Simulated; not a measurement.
# AlMoN3: one candidate of a structure search, part 3 of 4

Where does this trial cell of AlMoN3 go when cell and atoms are let free?

DFT PBE, scalar-relativistic, plane waves, PAW. Earlier steps stand in the parts before.

## Step 5: Relaxation on the finer mesh

The end of the coarse run is made exact in the group found at a tolerance of 0.06 Å and reduced to its primitive cell.

The input, input.yaml:

```yaml
crystal:
  lattice:
    - [3.681771864, 0.0, 0.0]
    - [0.0, 3.681771864, 0.0]
    - [0.0, 0.0, 3.681771864]
  atoms:
    - { symbol: Al, position: [0.5, 0.5, 0.5] }
    - { symbol: Mo, position: [0.0, 0.0, 0.0], spin: 1.42 }
    - { symbol: "N", position: [0.0, 0.5, 0.5], spin: -0.28 }
    - { symbol: "N", position: [0.5, 0.0, 0.5], spin: -0.28 }
    - { symbol: "N", position: [0.5, 0.5, 0.0], spin: -0.28 }
basis:
  ecutwfc: 420
kpoints:
  mp_grid: { grid: [10, 10, 10] }
hamiltonian:
  xc: pbe
scf:
  occupations: { method: gaussian, width: 0.1 }
output:
  forces: true
  stress: true
  eigenvalues: true
  populations: true
  write_density: true
  write_potential: true
  elf: true
  volumetric_format: npy
magnetization:
  spin_polarized: true
relax:
  adjacent_minimum: "off"
  f_tol: 0.01
  max_steps: 80
  cell: { stress_tol: 0.05 }
```

The run is started by

```bash
$ dft run input.yaml --threads 1 --pin off --max-ram 2560MiB --backend cpu --events-out ev --progress --plain --runs-dir out
```

Log:

```text
Warning: RAYON_NUM_THREADS=1 ignored (pool sized by the plan → 1); use --threads N
Engine: dft, x86_64-unknown-linux-gnu
Pseudopotentials: kind: paw
Pseudopotential: Al, paw, valence charge 3, recommended cutoff 420 eV (normal), Al.paw
Pseudopotential: Mo, paw, valence charge 14, recommended cutoff 420 eV (normal), Mo.paw
Pseudopotential: N, paw, valence charge 5, recommended cutoff 420 eV (normal), N.paw
Functional definition: PBE
  parameter kappa = 0.804
  parameter beta = 0.06672455060314922
  exchange = pbe_x(kappa = kappa, mu = beta*pi^2/3)
  correlation = pbe_c(beta = beta)
Crystal: 5 atoms, lattice volume = 49.908 Å³
Basis set: ecut = 420 eV, 949 PW (Γ), exchange–correlation on 50×50×50 points (8 copies of the dense FFT grid, shifted against one another)
Bands: 23, of which v1, the nominal top of the filled ones, is band 16 counted from 1 (15 counted from 0)
Symmetry: 48 space group operations
Space group: Pm-3m (ITA 221), of the structure as read, at distance tolerance 3.7e-5 Å
Magnetic group: BNS 221.92 (UNI 1594), of the structure as read, at distance tolerance 3.7e-5 Å
k-points: 56 of 1000
Non-local potential: Al, projectors of the file, l = 0: 2, l = 1: 2, l = 2: 1
Non-local potential: Mo, projectors of the file, l = 0: 3, l = 1: 2, l = 2: 2, l = 3: 1
Non-local potential: N, projectors of the file, l = 0: 2, l = 1: 2, l = 2: 1
PAW form: soft (Blöchl's): semilocal exchange-correlation on the pseudo side does not see the compensation charge
PAW one-centre angular grid: Al, 110 points (default); XC on 64 Gauss nodes
PAW one-centre angular grid: Mo, 590 points (default); XC on 64 Gauss nodes
PAW one-centre angular grid: N, 110 points (default); XC on 64 Gauss nodes
Initial density: superposition of atomic densities (chi_scale 0.1, normalization cell, long waves kept (reshape's long-wave potential 0.00 eV rms))
Starting moments: Σ|m| = 2.26 μB on 4 of 5 sites
Initial wavefunctions: pseudopotential atomic-orbital guess
Functional: x = pbe(κ = 0.804, μ = 0.2195149727645171), c = pbe(β = 0.06672455060314922)
SCF iter   1: F=—  HF=-6632.294879 eV  |F-HF|=—  |Δ(HF+E_count)|=         —  Δρ=5.00e-2 (↑5.00e-2 ↓4.24e-2)  dr2=3.46e0  dr2_m=1.22e-2  M=0.670 μB ∫|m|=1.735 μB  β_m=0.30  ethr=3.10e-3  ⟨swp⟩=5.6  Hψ=11686  notcnv=0
Mixer restart at iter 1: flushing history
preconditioner: auto → Kerker (q_TF=auto, 2.534 Å⁻¹)  [metal: Δε(μ)=0.025 eV  Ē_g=10.214 eV  σ=0.100 eV  W_gap=0.14  n_scr=18 (ndim 8)  ℏωp=25.8 eV  f_vac=0.000  D(μ)=3.58/eV (n_scr^D=32)]
spin=Collinear: Kerker preconditioning applied to the charge; magnetization (m = ρ↑ − ρ↓) channel mixes plain (no charge-response kernel on spin).
SCF iter   2: F=—  HF=-6636.698039 eV  |F-HF|=—  |Δ(HF+E_count)|=    4.40e0  Δρ=4.05e-2 (↑4.05e-2 ↓3.49e-2)  dr2=3.26e0  dr2_m=6.95e-3  M=0.624 μB ∫|m|=1.727 μB  β_m=0.65  ethr=3.10e-3  ⟨swp⟩=2.0  Hψ=4005  notcnv=0  defer=160
SCF iter   3: F=—  HF=-6641.301829 eV  |F-HF|=—  |Δ(HF+E_count)|=    4.60e0  Δρ=1.63e-2 (↑1.63e-2 ↓1.52e-2)  dr2=1.13e0  dr2_m=8.47e-4  M=0.515 μB ∫|m|=1.700 μB  β_m=0.82  ethr=3.10e-3  ⟨swp⟩=2.9  Hψ=5216  notcnv=0  defer=161
SCF iter   4: F=—  HF=-6641.059420 eV  |F-HF|=—  |Δ(HF+E_count)|=   2.42e-1  Δρ=4.28e-3 (↑4.28e-3 ↓4.17e-3)  dr2=5.14e-2  dr2_m=6.60e-4  M=0.557 μB ∫|m|=1.731 μB  β_m=0.91  ethr=3.10e-3  ⟨swp⟩=2.0  Hψ=4028  notcnv=0  defer=168
SCF iter   5: F=—  HF=-6641.067415 eV  |F-HF|=—  |Δ(HF+E_count)|=         —  Δρ=8.27e-3 (↑8.27e-3 ↓4.99e-3)  dr2=1.07e-2  dr2_m=1.91e-2  M=0.685 μB ∫|m|=2.056 μB  β_m=0.91  ethr=1.61e-4  ⟨swp⟩=2.2  Hψ=4408  notcnv=0  defer=168
Mixer restart at iter 5: flushing history
SCF iter   6: F=—  HF=-6641.070776 eV  |F-HF|=—  |Δ(HF+E_count)|=   3.36e-3  Δρ=4.28e-3 (↑4.28e-3 ↓3.08e-3)  dr2=2.49e-3  dr2_m=5.92e-3  M=0.731 μB ∫|m|=2.216 μB  β_m=0.96  ethr=3.34e-5  ⟨swp⟩=2.0  Hψ=4332  notcnv=0  defer=168
SCF iter   7: F=—  HF=-6641.069962 eV  |F-HF|=—  |Δ(HF+E_count)|=   8.15e-4  Δρ=9.79e-4 (↑7.11e-4 ↓9.79e-4)  dr2=6.80e-4  dr2_m=2.28e-4  M=0.741 μB ∫|m|=2.339 μB  β_m=0.98  ethr=7.77e-6  ⟨swp⟩=2.0  Hψ=4228  notcnv=0  defer=168
SCF iter   8: F=—  HF=-6641.070066 eV  |F-HF|=—  |Δ(HF+E_count)|=   1.04e-4  Δρ=4.70e-4 (↑3.20e-4 ↓4.70e-4)  dr2=1.57e-4  dr2_m=5.53e-5  M=0.740 μB ∫|m|=2.362 μB  β_m=0.99  ethr=2.12e-6  ⟨swp⟩=2.2  Hψ=3910  notcnv=0  defer=168
SCF iter   9: F=—  HF=-6641.070016 eV  |F-HF|=—  |Δ(HF+E_count)|=   4.99e-5  Δρ=2.54e-4 (↑2.54e-4 ↓8.58e-5)  dr2=3.97e-5  dr2_m=7.69e-6  M=0.744 μB ∫|m|=2.383 μB  β_m=0.95  ethr=4.89e-7  ⟨swp⟩=2.0  Hψ=3995  notcnv=0  defer=168
SCF iter  10: F=—  HF=-6641.068342 eV  |F-HF|=—  |Δ(HF+E_count)|=   1.67e-3  Δρ=4.44e-5 (↑4.44e-5 ↓2.89e-5)  dr2=4.06e-6  dr2_m=1.65e-7  M=0.745 μB ∫|m|=2.389 μB  β_m=0.98  ethr=1.24e-7  ⟨swp⟩=2.0  Hψ=4057  notcnv=0  defer=168
SCF iter  11: F=—  HF=-6641.068342 eV  |F-HF|=—  |Δ(HF+E_count)|=   2.09e-7  Δρ=1.48e-5 (↑1.48e-5 ↓1.25e-5)  dr2=2.70e-8  dr2_m=6.68e-8  M=0.744 μB ∫|m|=2.389 μB  β_m=0.95  ethr=1.27e-8  ⟨swp⟩=2.5  Hψ=3742  notcnv=0  defer=168
SCF iter  12: F=—  HF=-6641.068342 eV  |F-HF|=—  |Δ(HF+E_count)|=   2.91e-9  Δρ=3.35e-6 (↑3.35e-6 ↓2.70e-6)  dr2=7.99e-9  dr2_m=1.28e-9  M=0.744 μB ∫|m|=2.389 μB  β_m=0.98  ethr=8.43e-11  ⟨swp⟩=2.0  Hψ=4159  notcnv=0  defer=168
SCF iter  13: F=-6641.068342 eV  HF=-6641.068342 eV  |F-HF|=9.24e-10  |Δ(HF+E_count)|=   1.73e-9  Δρ=1.22e-6 (↑1.22e-6 ↓4.50e-7)  dr2=1.17e-9  dr2_m=2.21e-10  M=0.744 μB ∫|m|=2.389 μB  ethr=2.50e-11  ⟨swp⟩=10.0  Hψ=15938  notcnv=0
SCF 1 converged in 13 iterations: F = -6641.068342 eV  dr2 = 1.17e-9
relax step   1: F+E_penalty+E_count = -6641.06834240 eV  Δ(F+E_penalty+E_count) = +0.000e0 eV  max|allowed force component| = 7.297e-30 eV/Å  Δτ_max = 0.0000 Å  P = +0.111 GPa  Ω = 49.908 Å³  (13 SCF iters, dr2 threshold 1.00e-7 eV, accepted)
Crystal: 5 atoms, lattice volume = 49.924 Å³
Initial density: handed on by an earlier stage of this run
Starting moments: Σ|m| = 2.26 μB on 4 of 5 sites; this step starts from the density that it was given
Initial wavefunctions: those handed on with the density
iter 1 solved again at ethr=8.76e-9 eV; its pass at ethr=3.10e-3 eV (dr2=2.80e-6 eV) is discarded
SCF iter   1: F=—  HF=-6641.068291 eV  |F-HF|=—  |Δ(HF+E_count)|=         —  Δρ=6.85e-5 (↑6.85e-5 ↓3.63e-5)  dr2=2.79e-6  dr2_m=8.95e-7  M=0.745 μB ∫|m|=2.391 μB  β_m=0.65  ethr=8.76e-9  ⟨swp⟩=2.0  Hψ=11085  notcnv=0
preconditioner: auto → none  [metal: Δε(μ)=0.011 eV  Ē_g=9.400 eV  σ=0.100 eV  W_gap=0.06  n_scr=6 (ndim 8)  ℏωp=25.7 eV  f_vac=0.000  D(μ)=3.91/eV (n_scr^D=32)]
SCF iter   2: F=—  HF=-6641.068292 eV  |F-HF|=—  |Δ(HF+E_count)|=   7.91e-7  Δρ=3.36e-5 (↑9.77e-6 ↓3.36e-5)  dr2=6.10e-7  dr2_m=1.34e-7  M=0.745 μB ∫|m|=2.391 μB  β_m=0.42  ethr=8.73e-9  ⟨swp⟩=2.0  Hψ=3901  notcnv=0
SCF iter   3: F=—  HF=-6641.068291 eV  |F-HF|=—  |Δ(HF+E_count)|=   1.33e-7  Δρ=1.73e-5 (↑1.59e-5 ↓1.73e-5)  dr2=9.31e-9  dr2_m=1.21e-7  M=0.745 μB ∫|m|=2.391 μB  β_m=0.66  ethr=1.90e-9  ⟨swp⟩=2.2  Hψ=3841  notcnv=0
SCF iter   4: F=—  HF=-6641.068291 eV  |F-HF|=—  |Δ(HF+E_count)|=   2.66e-8  Δρ=5.00e-6 (↑3.60e-6 ↓5.00e-6)  dr2=1.34e-9  dr2_m=8.36e-9  M=0.745 μB ∫|m|=2.392 μB  β_m=0.74  ethr=2.91e-11  ⟨swp⟩=2.0  Hψ=4177  notcnv=0
SCF iter   5: F=-6641.068291 eV  HF=-6641.068291 eV  |F-HF|=4.25e-9  |Δ(HF+E_count)|=  5.91e-10  Δρ=1.57e-6 (↑9.28e-7 ↓1.57e-6)  dr2=4.79e-9  dr2_m=2.04e-10  M=0.745 μB ∫|m|=2.392 μB  ethr=4.20e-12  ⟨swp⟩=4.0  Hψ=12207  notcnv=0
SCF 2 converged in 5 iterations: F = -6641.068291 eV  dr2 = 4.79e-9
relax step   2: F+E_penalty+E_count = -6641.06829149 eV  Δ(F+E_penalty+E_count) = +5.091e-5 eV  max|allowed force component| = 1.828e-30 eV/Å  Δτ_max = 0.0000 Å  P = +0.047 GPa  Ω = 49.924 Å³  energy of the carried Pulay correction = -5.901e-5 eV  (5 SCF iters, dr2 threshold 3.10e-8 eV, accepted)
Initial wavefunctions: pseudopotential atomic-orbital guess (no wavefunctions were taken with the density)
iter 1 solved again at ethr=3.29e-8 eV; its pass at ethr=3.10e-3 eV (dr2=1.05e-5 eV) is discarded
SCF iter   1: F=—  HF=-6641.068293 eV  |F-HF|=—  |Δ(HF+E_count)|=         —  Δρ=1.31e-6 (↑1.19e-6 ↓1.31e-6)  dr2=7.52e-11  dr2_m=6.88e-10  M=0.745 μB ∫|m|=2.392 μB  β_m=0.65  ethr=3.29e-8  ⟨swp⟩=3.2  Hψ=18742  notcnv=0
eigensolver tolerance schedule: the retry pair's looser diagonalisation over-reported the residual by 139816.98 of it (diagonalisation noise at an unbounded share of the residual, at the tolerance the schedule requests for it); recorded, not acted on — ethr = c·dr2/N_el stays at c = 1.0e-1
preconditioner: auto → none  [metal: Δε(μ)=0.011 eV  Ē_g=9.401 eV  σ=0.100 eV  W_gap=0.06  n_scr=6 (ndim 8)  ℏωp=25.7 eV  f_vac=0.000  D(μ)=3.91/eV (n_scr^D=32)]
SCF iter   2: F=—  HF=-6641.068291 eV  |F-HF|=—  |Δ(HF+E_count)|=   1.82e-6  Δρ=9.79e-7 (↑9.79e-7 ↓9.54e-7)  dr2=9.53e-11  dr2_m=3.91e-10  M=0.745 μB ∫|m|=2.392 μB  β_m=0.65  ethr=1.00e-12  ⟨swp⟩=2.9  Hψ=5498  notcnv=0
SCF iter   3: F=—  HF=-6641.068291 eV  |F-HF|=—  |Δ(HF+E_count)|=  2.73e-11  Δρ=6.78e-7 (↑5.45e-7 ↓6.78e-7)  dr2=2.29e-11  dr2_m=1.69e-10  M=0.745 μB ∫|m|=2.392 μB  β_m=0.82  ethr=1.00e-12  ⟨swp⟩=2.3  Hψ=4212  notcnv=0
SCF iter   4: F=—  HF=-6641.068291 eV  |F-HF|=—  |Δ(HF+E_count)|=  1.64e-11  Δρ=1.92e-7 (↑1.80e-7 ↓1.92e-7)  dr2=3.87e-11  dr2_m=7.78e-13  M=0.745 μB ∫|m|=2.392 μB  β_m=0.74  ethr=1.00e-12  ⟨swp⟩=2.1  Hψ=3843  notcnv=0
SCF iter   5: F=—  HF=-6641.068291 eV  |F-HF|=—  |Δ(HF+E_count)|=  5.46e-12  Δρ=9.29e-8 (↑7.60e-8 ↓9.29e-8)  dr2=5.07e-12  dr2_m=2.76e-13  M=0.745 μB ∫|m|=2.392 μB  β_m=0.84  ethr=1.00e-12  ⟨swp⟩=1.0  Hψ=2576  notcnv=0
SCF iter   6: F=—  HF=-6641.068291 eV  |F-HF|=—  |Δ(HF+E_count)|=  1.82e-12  Δρ=4.87e-8 (↑2.73e-8 ↓4.87e-8)  dr2=1.79e-12  dr2_m=1.01e-13  M=0.745 μB ∫|m|=2.392 μB  β_m=0.87  ethr=1.00e-12  ⟨swp⟩=1.0  Hψ=2576  notcnv=0
SCF iter   7: F=-6641.068291 eV  HF=-6641.068291 eV  |F-HF|=3.64e-12  |Δ(HF+E_count)|=  9.09e-13  Δρ=3.44e-8 (↑3.44e-8 ↓2.17e-8)  dr2=2.91e-12  dr2_m=4.68e-14  M=0.745 μB ∫|m|=2.392 μB  ethr=1.00e-12  ⟨swp⟩=3.0  Hψ=8832  notcnv=0
SCF 3 converged in 7 iterations: F = -6641.068291 eV  dr2 = 2.91e-12
relax step   3: F+E_penalty+E_count = -6641.06829150 eV  Δ(F+E_penalty+E_count) = -4.451e-9 eV  max|allowed force component| = 1.709e-30 eV/Å  Δτ_max = 0.0000 Å  P = +0.050 GPa  Ω = 49.924 Å³  stress off target by 4.96e-2 GPa  SCF on the basis re-selected at this cell (its energy is not comparable with the rows above)  (7 SCF iters)
basis re-selected at this cell: Δ(F+E_penalty+E_count) = -4.451e-9 eV, ΔP = +0.002 GPa vs the last step (what re-selecting the basis moved, of the pressure what is left beyond the Pulay correction that the steps carried, after the strain that the cell walked since its last selection, with what the two solves' SCF thresholds leave and, on support functions, any second-order correction that the steps lacked; it is no measure of the basis error at this ecutwfc). This SCF's stress stands 4.96e-2 GPa from its target on what of the cell is left free (relax.cell.stress_tol is 5.00e-2 GPa) and its largest allowed force component is 1.71e-30 eV/Å (relax.f_tol is 1.00e-2 eV/Å): within both
SCF converged after 7 iterations
Magnetization: 0.7448 μB (16.3724 up, 15.6276 down)
Absolute magnetization: 2.3921 μB (∫|ρ↑−ρ↓|, with the PAW one-centre terms)
Spin contamination: 0.4145 ħ² per cell (⟨S²⟩ above its minimum at these occupations)
Per-site moments (μB) at R_I (Å): [(0.0011136227289972158, 0.7594481981855604), (1.293224873261956, 1.07402194179383), (-0.21992259675245582, 0.7594481981855604), (-0.21992259675245554, 0.7594481981855604), (-0.2199225967524558, 0.7594481981855604)]
Free energy (F): -6641.068291 eV
Harris-Foulkes:  -6641.068291 eV  (|F-HF|=3.64e-12)
Internal energy: -6641.048747 eV  (E = F + TS)
E sigma→0 (E₀):  -6641.058519 eV
Entropy (-TS):   -0.019544 eV (-3.909 meV/atom)
Fermi energy:    12.174567 eV
--- Per-component energies (eV) ---
  E_band       = -83.091068
  E_kinetic    = 849.543058
  E_local      = -1426.072937  (includes V_loc(G=0)·N_el)
  E_nonlocal   = 294.091776
  E_hartree    = 442.969849
  E_xc         = -400.945826
  E_vxc        = -483.463205  (∫ρ·V_xc dr)
  E_paw        = -4049.408781  (= ΣΔE_a)
  E_vpaw       = -203.129773  (= ΣTr[D̂ρ^β])
  E_aug_tail   = 0.000346  (compensation charges beyond the density's cutoff)
  E_ewald      = -2351.226232
  E_smearing   = -0.019544  (= −TS)
  E_closure    = 0.000000  (closes the sum)
  Σ components = -6641.068291   (vs F -6641.068291, Δ=0.00e0)
--- Forces (eV/Å), atoms counted from 1 ---
  atom   1  Al    -0.00000000     0.00000000     0.00000000
  atom   2  Mo    -0.00000000    -0.00000000    -0.00000000
  atom   3  N      0.00000000    -0.00000000    -0.00000000
  atom   4  N     -0.00000000     0.00000000    -0.00000000
  atom   5  N     -0.00000000    -0.00000000     0.00000000
  max |Σ_I F_I| component: 7.89e-31 eV/Å
--- Stress (GPa, compression-positive) ---
        0.049620       0.000000      -0.000000
        0.000000       0.049620      -0.000000
        0.000000      -0.000000       0.049620
  P = ⅓ Tr σ = 0.0496 GPa (0.496 kbar)
--- Band table (eV; the first three rows and the last of 112) ---
  k-point 0 ↑: bands = ["-50.2141", "-24.2136", "-24.2136", "-24.2136", "-4.3021", "0.1209", "0.1209", "7.0004", "7.0004", "7.0004", "10.8780", "10.8780", "11.4391", "11.4391", "11.4391", "11.8276", "11.8276", "11.8276", "12.8816", "12.8816", "12.8816", "15.8989", "22.9393"]
  k-point 1 ↑: bands = ["-50.2139", "-24.2182", "-24.2132", "-24.2132", "-4.2231", "-0.0130", "0.1457", "6.9996", "6.9996", "7.0968", "10.2672", "10.9549", "10.9549", "10.9561", "11.4517", "12.3526", "12.3526", "12.4618", "12.6097", "12.8618", "12.8618", "16.2213", "23.1417"]
  k-point 2 ↑: bands = ["-50.2134", "-24.2301", "-24.2120", "-24.2120", "-3.9925", "-0.3840", "0.2124", "6.9923", "6.9923", "7.3899", "9.4444", "10.5187", "10.5187", "11.1544", "11.4851", "11.9685", "12.2889", "12.2889", "13.3457", "13.4464", "13.4464", "17.0283", "23.6923"]
  k-point 55 ↓: bands = ["-49.1957", "-23.1296", "-23.1296", "-23.1296", "-1.6462", "-1.6462", "-1.6462", "4.1678", "7.1681", "7.1681", "7.1681", "11.6065", "11.6065", "13.1946", "13.1946", "13.1946", "13.2510", "13.2510", "13.2510", "13.5148", "13.5148", "17.1941", "25.2567"]
--- Relaxed structure (2 steps of the walk, 2 accepted, 1 SCFs on fresh bases) ---
  F+E_penalty+E_count = -6641.06829150 eV   max|allowed force component| = 1.709e-30 eV/Å   (the final SCF, on the basis selected at the relaxed cell)
  cell:  # Å, volume = 49.9244 Å³
    - [3.682173082111808, 7.005946330900834e-36, 5.015442563508426e-36]
    - [7.005946330900834e-36, 3.682173082111808, 0.0]
    - [5.015442563508426e-36, 0.0, 3.682173082111808]
  atoms:
    - { symbol: Al, position: [0.5, 0.5, 0.5] }
    - { symbol: Mo, position: [5.448944419994001e-38, 2.4690529403097816e-38, 1.0216770787488749e-38] }
    - { symbol: N, position: [-8.173416629990979e-38, 0.5, 0.5] }
    - { symbol: N, position: [0.5, -2.979891479684093e-39, 0.5] }
    - { symbol: N, position: [0.5, 0.5, 5.959782959368437e-39] }
--- Löwdin populations: 5 sites ---
  site symbol       q [e]    m [muB]
     0     Al      2.1178     0.0346
     1     Mo     12.7905     1.6173
     2      N      5.6378    -0.3042
     3      N      5.6378    -0.3042
     4      N      5.6378    -0.3042
  spilling = 0.005574 (of n_electrons = 32.000000)
```

Wall time 35 s (1 thread of Intel Xeon at 2.70GHz, shared host); peak memory 0.44 GiB.

The steps of the relaxation:

| step | E - E(step 1) (eV/cell) | largest force component (eV/Å) | pressure (GPa) | volume (Å³) |
| --- | --- | --- | --- | --- |
| 1 | 0.0000 | 0.0000 | 0.11 | 49.91 |
| 2 | 0.0001 | 0.0000 | 0.05 | 49.92 |
| 3 | 0.0001 | 0.0000 | 0.05 | 49.92 |

Step 1 is the start. Step 3 repeats the geometry before it on a plane-wave basis chosen anew for that cell, so its energy need not be comparable with the rows above.

|  | before | after | change |
| --- | --- | --- | --- |
| a (Å) | 3.682 | 3.682 | 0.0 % |
| b (Å) | 3.682 | 3.682 | 0.0 % |
| c (Å) | 3.682 | 3.682 | 0.0 % |
| volume (Å³/atom) | 9.98 | 9.98 | 0.0 % |
| shortest distance (Å) | 1.841 | 1.841 | 0.0 % |
| space group (0.01 Å) | Pm-3m | Pm-3m | same |

The run keeps the 48 symmetry operations of the start, so it could not have lowered the symmetry.

By site:

| atom | moment in the atom's sphere (μB) | Löwdin electrons |
| --- | --- | --- |
| Al1 | 0.00 | 2.12 |
| Mo2 | 1.29 | 12.79 |
| N3 | -0.22 | 5.64 |
| N4 | -0.22 | 5.64 |
| N5 | -0.22 | 5.64 |

The Löwdin counts miss 0.18 of the 32 electrons, which the atomic orbitals do not span, so they are no charges.

Density in a lattice plane of the grid's cell (edges 3.68 and 3.68 Å, at 0.500 of the third edge), which holds Al and N.

Values in e/Å³, 12 rows by 12 columns:
```
0.11 0.12 0.17 0.38 1.10 2.64 3.60 2.64 1.10 0.38 0.17 0.12
0.18 0.17 0.17 0.28 0.64 1.36 1.83 1.36 0.64 0.28 0.17 0.17
0.44 0.38 0.28 0.25 0.36 0.59 0.72 0.59 0.36 0.25 0.28 0.38
1.36 1.10 0.64 0.36 0.26 0.24 0.25 0.24 0.26 0.36 0.64 1.10
2.95 2.64 1.36 0.59 0.24 0.09 0.08 0.09 0.24 0.59 1.36 2.64
3.47 3.60 1.83 0.72 0.25 0.08 0.07 0.08 0.25 0.72 1.83 3.60
2.95 2.64 1.36 0.59 0.24 0.09 0.08 0.09 0.24 0.59 1.36 2.64
1.36 1.10 0.64 0.36 0.26 0.24 0.25 0.24 0.26 0.36 0.64 1.10
0.44 0.38 0.28 0.25 0.36 0.59 0.72 0.59 0.36 0.25 0.28 0.38
0.18 0.17 0.17 0.28 0.64 1.36 1.83 1.36 0.64 0.28 0.17 0.17
0.11 0.12 0.17 0.38 1.10 2.64 3.60 2.64 1.10 0.38 0.17 0.12
0.09 0.11 0.18 0.44 1.36 2.95 3.47 2.95 1.36 0.44 0.18 0.11
```
Columns run along the first of these edges and rows up along the second, over one cell in 12 and 12 even steps from the bottom left corner. Atoms in the plane (fractional): Al at (0.50, 0.50), N at (1.00, 0.50), N at (0.50, 0.00).

ELF in the same plane.

Ten even steps from '0' (0.01) to '9' (0.92):
```
000123578764346787532100
001112578888888887521110
111111357999999975311111
332211246899999864211223
655432124689998642123455
777654222345654322245677
778886421111111112468887
568998741000000014789986
247999862000000026899974
036999963000000036999963
247999862000000026899974
568998741000000014789986
778886421111111112468887
777654222345654322245677
655432124689998642123455
332211246899999864211223
111111357999999975311111
001112578888888887521110
000123578764346787532100
000124677641014677642100
```
Columns run along the first of these edges and rows up along the second, over one cell in 24 and 20 even steps from the bottom left corner. Atoms in the plane (fractional): Al at (0.50, 0.50), N at (1.00, 0.50), N at (0.50, 0.00).

Both are smooth fields of the valence electrons: close to the nuclei they are not physical.

Spin density (up less down) in a lattice plane of the grid's cell (edges 3.68 and 3.68 Å, at 0.500 of the third edge), which holds Al and N.

Ten even steps from ' ' (-0.28 e/Å³) to '@' (0.01 e/Å³):
```
@@@@@@@@@@@@%%##**==::------::==**##%%@@@@@@@@@@
@@@@@@@@@@@@@@%%##**++******++**##%%@@@@@@@@@@@@
@@@@@@@@@@@@@@%%%%%%##%%%%%%##%%%%%%@@@@@@@@@@@@
@@@@@@@@@@@@@@@@@@@@@@@@@@@@@@@@@@@@@@@@@@@@@@@@
%%%%%%@@@@@@@@@@@@@@@@@@@@@@@@@@@@@@@@@@@@@@%%%%
####%%%%@@@@@@@@@@@@@@@@@@@@@@@@@@@@@@@@@@%%%%##
==++**##%%@@@@@@@@@@@@@@@@@@@@@@@@@@@@@@%%##**++
..::++##%%@@@@@@@@@@@@@@@@@@@@@@@@@@@@@@%%##++::
  ::++##%%@@@@@@@@@@@@@@@@@@@@@@@@@@@@@@%%##++::
..--++##%%@@@@@@@@@@@@@@@@@@@@@@@@@@@@@@%%##++--
  ::++##%%@@@@@@@@@@@@@@@@@@@@@@@@@@@@@@%%##++::
..::++##%%@@@@@@@@@@@@@@@@@@@@@@@@@@@@@@%%##++::
==++**##%%@@@@@@@@@@@@@@@@@@@@@@@@@@@@@@%%##**++
####%%%%@@@@@@@@@@@@@@@@@@@@@@@@@@@@@@@@@@%%%%##
%%%%%%@@@@@@@@@@@@@@@@@@@@@@@@@@@@@@@@@@@@@@%%%%
@@@@@@@@@@@@@@@@@@@@@@@@@@@@@@@@@@@@@@@@@@@@@@@@
@@@@@@@@@@@@@@%%%%%%##%%%%%%##%%%%%%@@@@@@@@@@@@
@@@@@@@@@@@@@@%%##**++******++**##%%@@@@@@@@@@@@
@@@@@@@@@@@@%%##**==::------::==**##%%@@@@@@@@@@
@@@@@@@@@@@@%%##++::    ..    ::++##%%@@@@@@@@@@
```
Columns run along the first of these edges and rows up along the second, over one cell in 24 and 20 even steps from the bottom left corner. Atoms in the plane (fractional): Al at (0.50, 0.50), N at (1.00, 0.50), N at (0.50, 0.00).

Maxima of ELF outside the ion cores: 0.93 on the N–Al line, 0.6 Å from N.

[end of part 3 of 4]
